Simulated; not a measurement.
# C6H3ClGe: one molecule under many settings

Aim: run C6H3ClGe under a spread of inputs, and see what each costs and gives.

Computed with an electronic-structure code, Gaussian basis. Level: the settings change from run to run.

## 1. The geometry

The geometry comes from an earlier relaxation with PBE0-D4 in a triple-zeta def2 set; it is a stationary point, not always the lowest conformer.

SMILES `C#[C][Ge]([Cl])([C]#C)[C]#C`, 11 atoms, charge 0, spin multiplicity 1.

Atoms are counted from 1 here; the program's logs count them from 0.

Bond lengths: C1–C2 1.203 Å, C1–H9 1.066 Å, C2–Ge3 1.884 Å, Ge3–Cl4 2.140 Å, Ge3–C5 1.884 Å, Ge3–C7 1.884 Å, C5–C6 1.203 Å, C6–H10 1.066 Å, C7–C8 1.203 Å, C8–H11 1.066 Å. Angles: C2–C1–H9 180.0°, C1–C2–Ge3 179.8°, C2–Ge3–Cl4 108.2°, C2–Ge3–C5 110.7°, C2–Ge3–C7 110.7°, Cl4–Ge3–C5 108.2°, Cl4–Ge3–C7 108.2°, C5–Ge3–C7 110.7°, Ge3–C5–C6 179.7°, C5–C6–H10 180.0°, Ge3–C7–C8 179.7°, C7–C8–H11 180.0°.

Geometry (Å):

```tsv
atom	x (Å)	y (Å)	z (Å)
C1	-0.3823	-0.2643	2.9217
C2	-0.4402	-0.1008	1.7309
Ge3	-0.5353	0.1575	-0.1328
Cl4	-2.5296	0.7575	-0.6251
C5	0.6424	1.5241	-0.6754
C6	1.3907	2.4007	-1.0215
C7	-0.1599	-1.4467	-1.0464
C8	0.0746	-2.4722	-1.6308
H9	-0.3311	-0.4093	3.9767
H10	2.0537	3.1772	-1.3283
H11	0.2825	-3.3807	-2.1486
```

## 2. revPBE0/def2-mTZVP

Options: atoms shaken by 0.08 Å, the search for lower states set to full.

in.yaml

```yaml
crystal:
  periodic: [false, false, false]
  atoms:
    - {symbol: C, position_ang: [-0.324969, -0.291518, 2.825328]}
    - {symbol: C, position_ang: [-0.556848, -0.084948, 1.915887]}
    - {symbol: Ge, position_ang: [-0.493003, 0.103942, -0.218241]}
    - {symbol: Cl, position_ang: [-2.502753, 0.709041, -0.593054]}
    - {symbol: C, position_ang: [0.649101, 1.507953, -0.772442]}
    - {symbol: C, position_ang: [1.363836, 2.425771, -0.876627]}
    - {symbol: C, position_ang: [-0.038872, -1.467208, -1.023054]}
    - {symbol: C, position_ang: [0.046774, -2.409569, -1.576368]}
    - {symbol: H, position_ang: [-0.223267, -0.508227, 4.060666]}
    - {symbol: H, position_ang: [2.088829, 3.305561, -1.252289]}
    - {symbol: H, position_ang: [0.299524, -3.466088, -2.091686]}
basis:
  gaussian: {orbitals: def2-mTZVP}
hamiltonian: {xc: {name: revPBE0}}
scf: {lower_state_search: full}
output: {forces: true}
```

On the command line:

```
$ dft run in.yaml --threads 4 --pin off --events-out ev --progress --plain --max-ram 11315MiB
```

Standard output, cut to the lines that bear on the results:

```text
Functional definition: revPBE0
  name "revPBE0"
  cite "Zhang & Yang, Phys. Rev. Lett. 80, 890 (1998) doi:10.1103/PhysRevLett.80.890"
  cite "Adamo & Barone, J. Chem. Phys. 110, 6158 (1999) doi:10.1063/1.478522"
  cite "Perdew, Burke & Ernzerhof, Phys. Rev. Lett. 77, 3865 (1996) doi:10.1103/PhysRevLett.77.3865"
[...]
1680 factors; integrals over basis functions are off by at most 9.1e-4 eV
[...]
mean field -75292.22506919 eV, -2766.9382363895 hartree, gradient 4.8e-5 eV, S^2 0.000000; 0 other end points of the search recorded, 0 dependent functions left out
[...]
reference -75292.22511679 eV, -2766.9382381389 hartree; 44, 44 occupied and 137, 137 virtual orbitals, 1680 factors
Total energy: -75292.22511679 eV, -2766.9382381389 hartree
Atom 0 at    -0.324969    -0.291518     2.825328 Å, force    12.405251   -12.202956    56.782803 eV/Å
Atom 1 at    -0.556848    -0.084948     1.915887 Å, force   -11.603999    11.529361   -55.134082 eV/Å
Atom 2 at    -0.493003     0.103942    -0.218241 Å, force    -0.473163     1.308993     3.825866 eV/Å
Atom 3 at    -2.502753     0.709041    -0.593054 Å, force    -0.468353     0.025288    -0.435612 eV/Å
Atom 4 at     0.649101     1.507953    -0.772442 Å, force    -2.930203    -3.738474     1.095214 eV/Å
Atom 5 at     1.363836     2.425771    -0.876627 Å, force     5.203203     6.382967    -2.296039 eV/Å
Atom 6 at    -0.038872    -1.467208    -1.023054 Å, force    -1.549948    12.645246     7.372374 eV/Å
Atom 7 at     0.046774    -2.409569    -1.576368 Å, force     2.674299   -17.386231    -9.529128 eV/Å
Atom 8 at    -0.223267    -0.508227     4.060666 Å, force    -0.086551     0.722157    -4.566103 eV/Å
Atom 9 at     2.088829     3.305561    -1.252289 Å, force    -2.191127    -2.596537     1.412724 eV/Å
Atom 10 at     0.299524    -3.466088    -2.091686 Å, force    -0.979409     3.310185     1.471983 eV/Å
Dipole moment:     0.515723    -0.229432    -0.145094 e Å
```

Run time: 5.5 s. Hardware: 4 threads of Arm Neoverse V1, shared host; peak memory 0.57 GiB.

Largest force 59.389 eV/Å, dipole 2.80 D.

## 3. wB97/aug-cc-pVDZ

This run has density fitting with cc-pVTZ-jkfit.

in.yaml

```yaml
crystal:
  periodic: [false, false, false]
  atoms:
    - {symbol: C, position_ang: [-0.382287, -0.264328, 2.921724]}
    - {symbol: C, position_ang: [-0.440180, -0.100752, 1.730917]}
    - {symbol: Ge, position_ang: [-0.535335, 0.157471, -0.132776]}
    - {symbol: Cl, position_ang: [-2.529577, 0.757470, -0.625149]}
    - {symbol: C, position_ang: [0.642360, 1.524089, -0.675429]}
    - {symbol: C, position_ang: [1.390651, 2.400693, -1.021491]}
    - {symbol: C, position_ang: [-0.159936, -1.446717, -1.046411]}
    - {symbol: C, position_ang: [0.074633, -2.472205, -1.630780]}
    - {symbol: H, position_ang: [-0.331103, -0.409258, 3.976731]}
    - {symbol: H, position_ang: [2.053650, 3.177220, -1.328256]}
    - {symbol: H, position_ang: [0.282522, -3.380683, -2.148579]}
basis:
  gaussian: {orbitals: aug-cc-pVDZ, fitting: {mean_field: cc-pVTZ-jkfit}}
hamiltonian: {xc: {name: wB97}}
```

Launched as before.

Standard output, cut to the lines that bear on the results:

```text
Functional definition: wB97
  name "wB97"
  cite "Chai & Head-Gordon, J. Chem. Phys. 128, 084106 (2008) doi:10.1063/1.2834918"
  cite "Becke, J. Chem. Phys. 107, 8554 (1997) doi:10.1063/1.475007"
[...]
  # The coefficients of nought are those of the uniform gas.
[...]
      + integral(e_c_pw_opposite_spin*poly(b97_u_opposite, 1, cos1, cos2, cos3, cos4))
892 factors; integrals over basis functions are off by at most 2.1e-1 eV
892 factors; integrals over basis functions are off by at most 5.3e-3 eV
[...]
mean field -75309.72697638 eV, -2767.5814196156 hartree, gradient 5.8e-5 eV, S^2 0.000000; 0 other end points of the search recorded, 0 dependent functions left out
reference -75309.72695006 eV, -2767.5814186484 hartree; 44, 44 occupied and 184, 184 virtual orbitals, 892 factors
Total energy: -75309.72695006 eV, -2767.5814186484 hartree
```

Run time: 11 s. Hardware: 4 threads of Arm Neoverse V1, shared host; peak memory 0.88 GiB.

## 4. MP2/def2-SVP

Set apart from the defaults: charge +1, multiplicity 2, relativity set to none.

Changes to in.yaml since step 3:

```diff
@@ -15,3 +15,7 @@
 basis:
-  gaussian: {orbitals: aug-cc-pVDZ, fitting: {mean_field: cc-pVTZ-jkfit}}
-hamiltonian: {xc: {name: wB97}}
+  gaussian: {orbitals: def2-SVP}
+total_charge: 1
+magnetization: {spin_polarized: true, initial_magnetization: 1}
+hamiltonian: {xc: {name: HF}, pseudopotentials: {relativity: none}}
+correlation: {method: mp2}
+output: {forces: true}
```

Same command.

Standard output, cut to the lines that bear on the results:

```text
Functional definition: HF
  name "HF"
  cite "Fock, Z. Phys. 61, 126 (1930) doi:10.1007/BF01340294"
  parent pbe
[...]
1500 factors; integrals over basis functions are off by at most 1.3e-3 eV
[...]
mean field -75178.27505063 eV, -2762.7506504456 hartree, gradient 1.4e-9 eV, S^2 0.754371; 17 other end points of the search recorded, 0 dependent functions left out
20 core orbitals not correlated: weight in the atoms' cores, before any rotation towards them, 1.000 or more for the frozen orbitals, at most 0.000 for the correlated occupied ones
reference -75178.27505063 eV, -2762.7506504456 hartree; 24, 23 occupied and 105, 106 virtual orbitals, 1500 factors
second order -28.10254028 eV of doubles, -0.00000000 eV of singles
[...]
Total energy: -75206.37759091 eV, -2763.7833997524 hartree
Atom 0 at    -0.382287    -0.264328     2.921724 Å, force     0.306791    -0.859167     6.248656 eV/Å
Atom 1 at    -0.440180    -0.100752     1.730917 Å, force    -0.155273     0.697382    -5.236521 eV/Å
Atom 2 at    -0.535335     0.157471    -0.132776 Å, force    -0.273801     0.540036    -3.788908 eV/Å
Atom 3 at    -2.529577     0.757470    -0.625149 Å, force     0.237857    -0.122911     0.463479 eV/Å
Atom 4 at     0.642360     1.524089    -0.675429 Å, force    -1.993482    -2.488527     1.616348 eV/Å
Atom 5 at     1.390651     2.400693    -1.021491 Å, force     1.573057     1.846506    -0.690782 eV/Å
Atom 6 at    -0.159936    -1.446717    -1.046411 Å, force    -0.592658     2.701802     2.257983 eV/Å
Atom 7 at     0.074633    -2.472205    -1.630780 Å, force     0.488001    -2.165145    -1.193211 eV/Å
Atom 8 at    -0.331103    -0.409258     3.976731 Å, force     0.035510    -0.109438     0.804374 eV/Å
Atom 9 at     2.053650     3.177220    -1.328256 Å, force     0.285083     0.343132    -0.195682 eV/Å
Atom 10 at     0.282522    -3.380683    -2.148579 Å, force     0.088914    -0.383670    -0.285734 eV/Å
Dipole moment:     0.630383    -0.386240     1.748475 e Å
```

Run time: 91 s. Hardware: 4 threads of Arm Neoverse V1, shared host; peak memory 0.88 GiB.

Largest force 6.315 eV/Å, ⟨S²⟩ 0.754.

## 5. SPW92/def2-mTZVP

This run has finite nuclei, high accuracy.

Changes to in.yaml since step 4:

```diff
@@ -15,7 +15,5 @@
 basis:
-  gaussian: {orbitals: def2-SVP}
-total_charge: 1
-magnetization: {spin_polarized: true, initial_magnetization: 1}
-hamiltonian: {xc: {name: HF}, pseudopotentials: {relativity: none}}
-correlation: {method: mp2}
+  gaussian: {orbitals: def2-mTZVP, nuclear_model: gaussian}
+hamiltonian: {xc: {name: SPW92}}
+accuracy: high
 output: {forces: true}
```

The command is unchanged.

Standard output, cut to the lines that bear on the results:

```text
Functional definition: SPW92
  name "SPW92"
  cite "Dirac, Proc. Camb. Phil. Soc. 26, 376 (1930) doi:10.1017/S0305004100016108"
  cite "Slater, Phys. Rev. 81, 385 (1951) doi:10.1103/PhysRev.81.385"
  cite "Perdew & Wang, Phys. Rev. B 45, 13244 (1992) doi:10.1103/PhysRevB.45.13244"
[...]
3492 factors; integrals over basis functions are off by at most 1.8e-8 eV
[...]
mean field -75124.38841197 eV, -2760.7703530005 hartree, gradient 9.8e-8 eV, S^2 0.000000; 0 other end points of the search recorded, 0 dependent functions left out
[...]
reference -75124.38841617 eV, -2760.7703531549 hartree; 44, 44 occupied and 137, 137 virtual orbitals, 3492 factors
Total energy: -75124.38841617 eV, -2760.7703531549 hartree
Atom 0 at    -0.382287    -0.264328     2.921724 Å, force     0.013876    -0.037985     0.274445 eV/Å
Atom 1 at    -0.440180    -0.100752     1.730917 Å, force    -0.050514     0.129975    -0.931616 eV/Å
Atom 2 at    -0.535335     0.157471    -0.132776 Å, force     0.272631    -0.082174     0.066140 eV/Å
Atom 3 at    -2.529577     0.757470    -0.625149 Å, force    -0.038497     0.011574    -0.009365 eV/Å
Atom 4 at     0.642360     1.524089    -0.675429 Å, force    -0.591440    -0.681332     0.270686 eV/Å
Atom 5 at     1.390651     2.400693    -1.021491 Å, force     0.173256     0.201202    -0.080010 eV/Å
Atom 6 at    -0.159936    -1.446717    -1.046411 Å, force    -0.190787     0.801883     0.455701 eV/Å
Atom 7 at     0.074633    -2.472205    -1.630780 Å, force     0.055071    -0.236002    -0.134504 eV/Å
Atom 8 at    -0.331103    -0.409258     3.976731 Å, force     0.017947    -0.056395     0.413712 eV/Å
Atom 9 at     2.053650     3.177220    -1.328256 Å, force     0.258475     0.305142    -0.121263 eV/Å
Atom 10 at     0.282522    -3.380683    -2.148579 Å, force     0.079982    -0.355887    -0.203928 eV/Å
Dipole moment:     0.427268    -0.128399     0.106320 e Å
```

Run time: 8.5 s. Hardware: 4 threads of Arm Neoverse V1, shared host; peak memory 0.78 GiB.

Largest force 0.942 eV/Å, dipole 2.20 D.

## 6. PBEsol/pcseg-2

Options: density fitting with cc-pVTZ-jkfit, D3(BJ) with three-body dispersion.

Changes to in.yaml since step 5:

```diff
@@ -15,5 +15,4 @@
 basis:
-  gaussian: {orbitals: def2-mTZVP, nuclear_model: gaussian}
-hamiltonian: {xc: {name: SPW92}}
-accuracy: high
+  gaussian: {orbitals: pcseg-2, fitting: {mean_field: cc-pVTZ-jkfit}}
+hamiltonian: {xc: {name: PBEsol}, dispersion: d3bjatm}
 output: {forces: true}
```

Same command.

Standard output, cut to the lines that bear on the results:

```text
Functional definition: PBEsol
  name "PBEsol"
  cite "Perdew et al., Phys. Rev. Lett. 100, 136406 (2008) doi:10.1103/PhysRevLett.100.136406"
  cite "Perdew, Burke & Ernzerhof, Phys. Rev. Lett. 77, 3865 (1996) doi:10.1103/PhysRevLett.77.3865"
  parent pbesol
[...]
892 factors; integrals over basis functions are off by at most 9.4e-1 eV
[...]
mean field -75203.44619239 eV, -2763.6756728436 hartree, gradient 2.3e-5 eV, S^2 0.000000; 0 other end points of the search recorded, 0 dependent functions left out
[...]
reference -75203.44624844 eV, -2763.6756749034 hartree; 44, 44 occupied and 255, 255 virtual orbitals, 892 factors
Total energy: -75203.60587263 eV, -2763.6815409843 hartree
Atom 0 at    -0.382287    -0.264328     2.921724 Å, force     0.032769    -0.093900     0.683058 eV/Å
Atom 1 at    -0.440180    -0.100752     1.730917 Å, force    -0.051711     0.145153    -1.051901 eV/Å
Atom 2 at    -0.535335     0.157471    -0.132776 Å, force     0.136383    -0.041223     0.032712 eV/Å
Atom 3 at    -2.529577     0.757470    -0.625149 Å, force    -0.117105     0.035232    -0.028817 eV/Å
Atom 4 at     0.642360     1.524089    -0.675429 Å, force    -0.662817    -0.772274     0.306841 eV/Å
Atom 5 at     1.390651     2.400693    -1.021491 Å, force     0.429409     0.502259    -0.199206 eV/Å
Atom 6 at    -0.159936    -1.446717    -1.046411 Å, force    -0.209741     0.905033     0.516275 eV/Å
Atom 7 at     0.074633    -2.472205    -1.630780 Å, force     0.134932    -0.587732    -0.335417 eV/Å
Atom 8 at    -0.331103    -0.409258     3.976731 Å, force     0.016365    -0.048547     0.354157 eV/Å
Atom 9 at     2.053650     3.177220    -1.328256 Å, force     0.222106     0.260756    -0.103485 eV/Å
Atom 10 at     0.282522    -3.380683    -2.148579 Å, force     0.069407    -0.304758    -0.174216 eV/Å
Dipole moment:     0.400344    -0.120310     0.099616 e Å
```

Run time: 3.6 s. Hardware: 4 threads of Arm Neoverse V1, shared host; peak memory 0.5 GiB.

Largest force 1.063 eV/Å, dipole 2.06 D.

(Continued in part 2 of 2.)
